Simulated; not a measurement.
## Molecular dynamics of Na$_{2}$SO$_{4}$

The input (input.yaml):

```yaml
crystal:
  lattice:
    - [9.627013, 0.0, 0.0]
    - [0.0, 7.071304, 0.0]
    - [0.0, 0.0, 5.299857]
  atoms:
    - { symbol: Na, position: [0.46841281, -0.00465419, -0.04804569] }
    - { symbol: Na, position: [-0.00938713, -0.00265366, 0.44406776] }
    - { symbol: Na, position: [0.51299782, 0.49229336, -0.05505411] }
    - { symbol: Na, position: [0.01717287, 0.48473314, 0.49335975] }
    - { symbol: Na, position: [0.15564273, 0.75774582, -0.03564626] }
    - { symbol: Na, position: [0.35156595, 0.24995347, 0.47937245] }
    - { symbol: Na, position: [0.83999693, 0.22320478, 0.96552244] }
    - { symbol: Na, position: [0.64727801, 0.70060117, 0.44687572] }
    - { symbol: S, position: [0.81780235, 0.749499, 0.93012366] }
    - { symbol: S, position: [0.67346931, 0.20446932, 0.45152262] }
    - { symbol: S, position: [0.15588807, 0.25644173, -0.045963] }
    - { symbol: S, position: [0.30681544, 0.76191329, 0.46143559] }
    - { symbol: O, position: [0.65845891, 0.74082193, 0.93082667] }
    - { symbol: O, position: [0.82650319, 0.22907642, 0.45899791] }
    - { symbol: O, position: [0.31250942, 0.29838785, -0.02923044] }
    - { symbol: O, position: [0.15350933, 0.71860857, 0.41602202] }
    - { symbol: O, position: [0.85744648, 0.74539846, 0.19516837] }
    - { symbol: O, position: [0.6202983, 0.17787775, 0.7248835] }
    - { symbol: O, position: [0.13302501, 0.22578619, 0.68743476] }
    - { symbol: O, position: [0.373534, 0.79412768, 0.2131211] }
    - { symbol: O, position: [0.88363248, 0.91325727, 0.81856136] }
    - { symbol: O, position: [0.62822272, 0.02607063, 0.32144758] }
    - { symbol: O, position: [0.07776776, 0.43614455, 0.02633647] }
    - { symbol: O, position: [0.37688218, 0.59863174, 0.59841724] }
    - { symbol: O, position: [0.11533929, 0.0903545, 0.1085877] }
    - { symbol: O, position: [0.31387288, 0.9386651, 0.6236156] }
    - { symbol: O, position: [0.86313096, 0.57317951, 0.78811897] }
    - { symbol: O, position: [0.61821348, 0.37212041, 0.33146355] }
basis:
  ecutwfc: 420.0
kpoints:
  mp_grid: { grid: [1, 1, 2] }
hamiltonian:
  xc: pbe
scf:
  occupations: { method: fermi_dirac, width: 0.05 }
  lower_state_search: "off"
md:
  timestep: 1.5
  n_steps: 310
  ensemble: nvt_nose_hoover
  temperature: 800.0
  initial_velocities: maxwell_boltzmann
  seed: 135272
  nose_hoover: { tau: 200.0, chain_length: 3 }
```

Launched with:

```bash
$ dft run input.yaml --threads 1 --pin off --max-ram 3072MiB --backend cpu --events-out ev --progress --plain --runs-dir out
```

It goes on from the last frame of an earlier run, with new velocities.

Output, in part (step lines):

```
md step     0: t =     0.00 fs  T =   800.0 K  F+E_penalty+E_count = -24587.27049304 eV  E_kin = 2.792016 eV  conserved = -24584.47847706 eV  (8 SCF iters)
md step     1: t =     1.50 fs  T =   765.7 K  F+E_penalty+E_count = -24587.14839714 eV  E_kin = 2.672258 eV  conserved = -24584.47614098 eV  (9 SCF iters)
md step     2: t =     3.00 fs  T =   721.7 K  F+E_penalty+E_count = -24586.99048275 eV  E_kin = 2.518855 eV  conserved = -24584.47164377 eV  (9 SCF iters)
md step     3: t =     4.50 fs  T =   686.4 K  F+E_penalty+E_count = -24586.86422883 eV  E_kin = 2.395569 eV  conserved = -24584.46871566 eV  (8 SCF iters)
md step     4: t =     6.00 fs  T =   671.2 K  F+E_penalty+E_count = -24586.81236546 eV  E_kin = 2.342647 eV  conserved = -24584.46985086 eV  (8 SCF iters)
md step     5: t =     7.50 fs  T =   671.9 K  F+E_penalty+E_count = -24586.81792171 eV  E_kin = 2.344831 eV  conserved = -24584.47333963 eV  (6 SCF iters)
md step     6: t =     9.00 fs  T =   673.9 K  F+E_penalty+E_count = -24586.82729459 eV  E_kin = 2.351820 eV  conserved = -24584.47588290 eV  (5 SCF iters)
md step     7: t =    10.50 fs  T =   665.3 K  F+E_penalty+E_count = -24586.79760167 eV  E_kin = 2.322038 eV  conserved = -24584.47617321 eV  (4 SCF iters)
[... lines left out ...]
md step   310: t =   465.00 fs  T =   720.2 K  F+E_penalty+E_count = -24585.64343924 eV  E_kin = 2.513407 eV  conserved = -24584.46912752 eV  (9 SCF iters)
```

The steps, from the saved trajectory:

```
time (fs)  T (K)  potential energy less start (eV)  conserved less start (meV/atom)
      0.0    800                             0.000                             0.00
     15.0    578                             0.783                             0.27
     30.0    670                             0.467                             0.12
     45.0    563                             0.854                             0.23
     60.0    577                             0.822                             0.21
     75.0    685                             0.471                             0.15
     90.0    541                             1.007                             0.21
    105.0    649                             0.661                             0.13
    120.0    698                             0.546                             0.20
    135.0    629                             0.840                             0.22
    150.0    761                             0.444                             0.24
    165.0    648                             0.906                             0.23
    180.0    720                             0.721                             0.22
    195.0    839                             0.392                             0.33
    210.0    696                             0.970                             0.32
    225.0    786                             0.732                             0.37
    240.0    653                             1.273                             0.36
    255.0    736                             1.040                             0.17
    270.0    825                             0.799                             0.23
    285.0    902                             0.593                             0.06
    300.0    951                             0.484                             0.14
    315.0    929                             0.619                             0.18
    330.0    773                             1.201                             0.10
    345.0    727                             1.402                             0.34
    360.0    762                             1.305                             0.10
    375.0    802                             1.205                             0.26
    390.0    836                             1.120                             0.34
    405.0    825                             1.189                             0.39
    420.0    735                             1.533                             0.60
    435.0    827                             1.231                             0.48
    450.0    709                             1.656                             0.48
    465.0    720                             1.627                             0.33
```

The run went to its last step. The conserved energy stayed within 0.66 meV per atom of its start (net change 0.33 meV per atom), so the integration is sound. A run of 0.47 ps of so small a system gives no equilibrium averages. Limits of this set-up: coarse k mesh.

Mean squared displacements from the first frame to the last, about the centre of mass: Na 0.43 Å², S 0.26 Å², O 0.68 Å².

Last frame:

```xyz
28
Lattice="9.6270 0.0000 0.0000 0.0000 7.0713 0.0000 0.0000 0.0000 5.2999" Properties=species:S:1:pos:R:3
Na 5.160 0.407 -0.326
Na -0.040 -0.098 1.983
Na 4.564 3.357 -0.153
Na -0.292 3.734 2.619
Na 1.474 5.431 -0.124
Na 3.365 0.786 2.262
Na 7.888 2.550 5.293
Na 5.892 5.037 2.409
S 7.649 5.645 5.129
S 6.598 1.826 2.584
S 1.744 1.544 -0.366
S 2.994 4.707 2.365
O 6.369 5.115 4.653
O 8.014 1.402 2.665
O 3.114 1.949 -0.688
O 1.520 4.674 1.943
O 7.901 5.038 1.141
O 6.078 2.256 3.914
O 1.320 0.802 3.670
O 3.810 5.292 1.195
O 7.577 7.186 5.285
O 5.743 0.577 2.260
O 0.784 2.724 -0.335
O 3.621 3.388 2.461
O 1.575 0.851 0.882
O 3.137 5.703 3.493
O 8.875 5.401 4.173
O 6.445 2.811 1.569
```

Time of the run: 24 min on 1 thread of Arm Neoverse V1, on a shared host, peak memory 0.63 GiB.
